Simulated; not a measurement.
**Mg3BiSb: a single-point run**

Wanted: a converged single-point run for Mg3BiSb, and a check of what comes out. The structure is shown as the input types it.

Computed with an electronic-structure code (density functional or hybrid calculation with the settings of its input, plane waves (as first typed), unless a step's input says otherwise).

### Step 1. The system as given

Symmetry: P3m1, No. 156, trigonal system. Conventional cell: a = 4.616 Å, b = 4.616 Å, c = 7.322 Å, α = 90.00°, β = 90.00°, γ = 120.00°. Around Mg (site symmetry 3m) lie 3 Sb at 3.13 Å and 3 Bi at 3.15 Å. Mg (site symmetry 3m) has 3 Sb at 2.85 Å and 1 Bi at 3.01 Å in its first shell of neighbours. Sb (site symmetry 3m) has 7 Mg at 2.85 to 3.13 Å in its first shell of neighbours. Around Bi (site symmetry 3m) lie 7 Mg at 2.88 to 3.15 Å.

Coordinates:

```cif
data_structure
_symmetry_space_group_name_H-M 'P 1'
_symmetry_Int_Tables_number 1
_cell_length_a 4.6161
_cell_length_b 4.6161
_cell_length_c 7.3220
_cell_angle_alpha 90.000
_cell_angle_beta 90.000
_cell_angle_gamma 120.000
_cell_volume 135.12
loop_
_atom_site_label
_atom_site_type_symbol
_atom_site_fract_x
_atom_site_fract_y
_atom_site_fract_z
_atom_site_occupancy
Mg1 Mg 0.00000 0.00000 0.00499 1
Mg2 Mg 0.33333 0.66667 0.36437 1
Mg3 Mg 0.66667 0.33333 0.62709 1
Sb1 Sb 0.66667 0.33333 0.22806 1
Bi1 Bi 0.33333 0.66667 0.77549 1
```

### Step 2. Input and run

File input.yaml:

```yaml
crystal:
  lattice:
    - [4.6161112644, 0.0, 0.0]
    - [-2.3080556322, 3.9976696216, 0.0]
    - [0.0, 0.0, 7.3220464635]
  atoms:
    - { symbol: Mg, position: [0.0, 0.0, 0.0049908389] }
    - { symbol: Mg, position: [0.3333333333, 0.6666666667, 0.3643664169] }
    - { symbol: Mg, position: [0.6666666667, 0.3333333333, 0.627093886] }
    - { symbol: Sb, position: [0.6666666667, 0.3333333333, 0.2280596356] }
    - { symbol: Bi, position: [0.3333333333, 0.6666666667, 0.7754892228] }
kpoints:
  mp_grid: { grid: [6, 6, 2] }
hamiltonian:
  xc: pbesol
scf:
  occupations: { method: fixed }
  n_extra_bands: 5
  max_iter: 86
output:
  forces: true
  stress: true
  eigenvalues: true
basis:
  ecutrho_ratio: 1
```

Started as:

```console
$ dft run input.yaml --threads 4 --pin off --max-ram 4608MiB --backend cpu --events-out ev --progress --plain --runs-dir out
```

The log of the run (excerpt; [...] marks lines left out):

```text
Warning: basis.ecutrho_ratio = 1 (ecutrho = 420 eV) is below the records' recommended 1680 eV
settings of this run that can trade accuracy for cost: basis.ecutrho_ratio < 4. Do not mix this run's numbers with those of runs without the same settings; the input reference describes each key
Warning: RAYON_NUM_THREADS=4 ignored (pool sized by the plan → 4); use --threads N
scf.n_extra_bands = 5 over 30 filled bands (N_el = 60.0): the run solves 35 bands
[...]
Pseudopotentials: kind: paw
Pseudopotential: Mg, paw, valence charge 10, recommended cutoff 420 eV (normal), Mg.paw
Pseudopotential: Sb, paw, valence charge 15, recommended cutoff 420 eV (normal), Sb.paw
Pseudopotential: Bi, paw, valence charge 15, recommended cutoff 420 eV (normal), Bi.paw
Functional definition: PBEsol
[...]
Crystal: 5 atoms, lattice volume = 135.119 Å³
Basis set: ecut = 420 eV, 2671 PW (Γ), exchange–correlation on 48×48×80 points (8 copies of the dense FFT grid, shifted against one another)
Bands: 35, of which v1, the nominal top of the filled ones, is band 30 counted from 1 (29 counted from 0)
Symmetry: 6 space group operations
Space group: P3m1 (ITA 156), of the structure as read, at distance tolerance 5.1e-5 Å
k-points: 14 of 72 (time reversal used)
[...]
SCF iter   1: F=—  HF=-24388.191295 eV  |F-HF|=—  |Δ(HF+E_count)|=         —  Δρ=2.78e-3  dr2=8.93e-3  ethr=1.77e-3  ⟨swp⟩=4.9  Hψ=1724  notcnv=0  defer=34
[...]
SCF iter   6: F=-24388.188363 eV  HF=-24388.188364 eV  |F-HF|=5.11e-8  |Δ(HF+E_count)|=   7.54e-7  Δρ=8.58e-6  dr2=9.16e-8  ethr=1.67e-10  ⟨swp⟩=11.4  Hψ=3315  notcnv=0
[...]
SCF converged after 6 iterations
Free energy (F): -24388.188363 eV
[...]
E sigma→0 (E₀):  -24388.188363 eV
Fermi energy:    7.459261 eV
[...]
--- Forces (eV/Å), atoms counted from 1 ---
  atom   1  Mg    -0.00000000     0.00000000    -0.00806517
  atom   2  Mg     0.00000000    -0.00000000     0.02084261
  atom   3  Mg     0.00000000     0.00000000     0.02734693
  atom   4  Sb     0.00000000    -0.00000000    -0.20111496
  atom   5  Bi    -0.00000000     0.00000000     0.16074601
[...]
--- Stress (GPa, compression-positive) ---
        2.519834       0.000000       0.000000
        0.000000       2.519834      -0.000000
       -0.000000      -0.000000       2.705344
  P = ⅓ Tr σ = 2.5817 GPa (25.817 kbar)
--- Band table (eV; the first three rows and the last of 14) ---
[...]
settings of this run that can trade accuracy for cost: basis.ecutrho_ratio < 4. Do not mix this run's numbers with those of runs without the same settings; the input reference describes each key
```

It took 2.5 s on 4 threads of Arm Neoverse N1, shared host; peak memory 0.38 GiB.

### Step 3. Checking the result

The program finished normally, with warnings (cutoff below recommended). Its log warns: «basis.ecutrho_ratio = 1 (ecutrho = 420 eV) is below the records' recommended 1680 eV»

The suspect setting: basis.ecutrho_ratio is 1. The grid or cutoff for the density and potential is too coarse for the wavefunction basis: a density holds Fourier components up to twice the waves' wavevector.

The test: delete basis.ecutrho_ratio (the default then holds).

### Step 4. Second run, to compare

Other changes include scf.max_iter.

Edit input.yaml of step 2 so:

```diff
@@ -18,3 +18,2 @@
   n_extra_bands: 5
-  max_iter: 86
 output:
@@ -23,3 +22 @@
   eigenvalues: true
-basis:
-  ecutrho_ratio: 1
```

Started as:

```console
$ dft run input.yaml --threads 4 --pin off --max-ram 4608MiB --backend cpu --events-out ev --progress --plain --runs-dir out
```

From the output:

```text
[...]
Basis set: ecut = 420 eV, 2671 PW (Γ), exchange–correlation on 64×64×100 points (8 copies of the dense FFT grid, shifted against one another)
[...]
k-points: 14 of 72 (time reversal used)
[...]
SCF iter   1: F=—  HF=-24387.764932 eV  |F-HF|=—  |Δ(HF+E_count)|=         —  Δρ=2.73e-3  dr2=1.02e-2  ethr=1.77e-3  ⟨swp⟩=4.9  Hψ=1746  notcnv=0  defer=34
preconditioner: auto → Resta (q_TF=auto, 2.383 Å⁻¹)  ε∞=4.4  [insulator: Δε(μ)=0.216 eV  Ē_g=6.966 eV  n_scr=34 (ndim 8)  ℏωp=12.8 eV  f_vac=0.023  ε∞_Penn≈4.4]
SCF iter   2: F=—  HF=-24387.762314 eV  |F-HF|=—  |Δ(HF+E_count)|=   2.62e-3  Δρ=1.41e-3  dr2=3.64e-3  ethr=1.70e-5  ⟨swp⟩=2.4  Hψ=942  notcnv=0  defer=42
[...]
SCF iter   6: F=—  HF=-24387.761901 eV  |F-HF|=—  |Δ(HF+E_count)|=   1.32e-6  Δρ=1.29e-5  dr2=2.39e-7  ethr=4.73e-9  ⟨swp⟩=2.0  Hψ=812  notcnv=0  defer=19
SCF iter   7: F=-24387.761901 eV  HF=-24387.761901 eV  |F-HF|=8.65e-9  |Δ(HF+E_count)|=   3.40e-8  Δρ=3.07e-6  dr2=2.53e-8  ethr=1.67e-10  ⟨swp⟩=12.4  Hψ=2652  notcnv=0
[...]
SCF converged after 7 iterations
Free energy (F): -24387.761901 eV
[...]
E sigma→0 (E₀):  -24387.761901 eV
Fermi energy:    7.445288 eV
[...]
  P = ⅓ Tr σ = -0.4089 GPa (-4.089 kbar)
[...]
```

Run time: 3.2 s. Hardware: 4 threads of Arm Neoverse N1, shared host; peak memory 0.42 GiB.

```tsv
run	ending	energy change	pressure (GPa)	gap (eV)	force (eV/Å)	cycles	time
first try	converged	-85.3 meV/atom	2.6	0.26	0.20	6	2.5 s
second try	converged	0	-0.4	0.23	0.18	7	3.2 s
```

### Step 5. Results

| quantity | value |
| --- | --- |
| first try | converged, 6 SCF cycles |
| fault in the input | density grid too coarse |
| second try | converged, 7 SCF cycles |
| energy (zero set by the potentials) | -24387.7619 eV |
| pressure | -0.41 GPa |
| gap on the mesh | 0.23 eV |
| largest force | 0.178 eV/Å |

Both runs converge, but the first lies -85.3 meV/atom from the second; in the second, the pressure goes from 2.6 to -0.4 GPa, the gap on the mesh goes from 0.26 to 0.23 eV, the largest force goes from 0.20 to 0.18 eV/Å. The second, on usual settings, is the one to trust of the two, though its own convergence isn't tested here. The largest force in the second run is 0.178 eV/Å, so the atoms are not at their relaxed places. The gap of the reference lacks spin-orbit coupling, though the cell holds Bi.
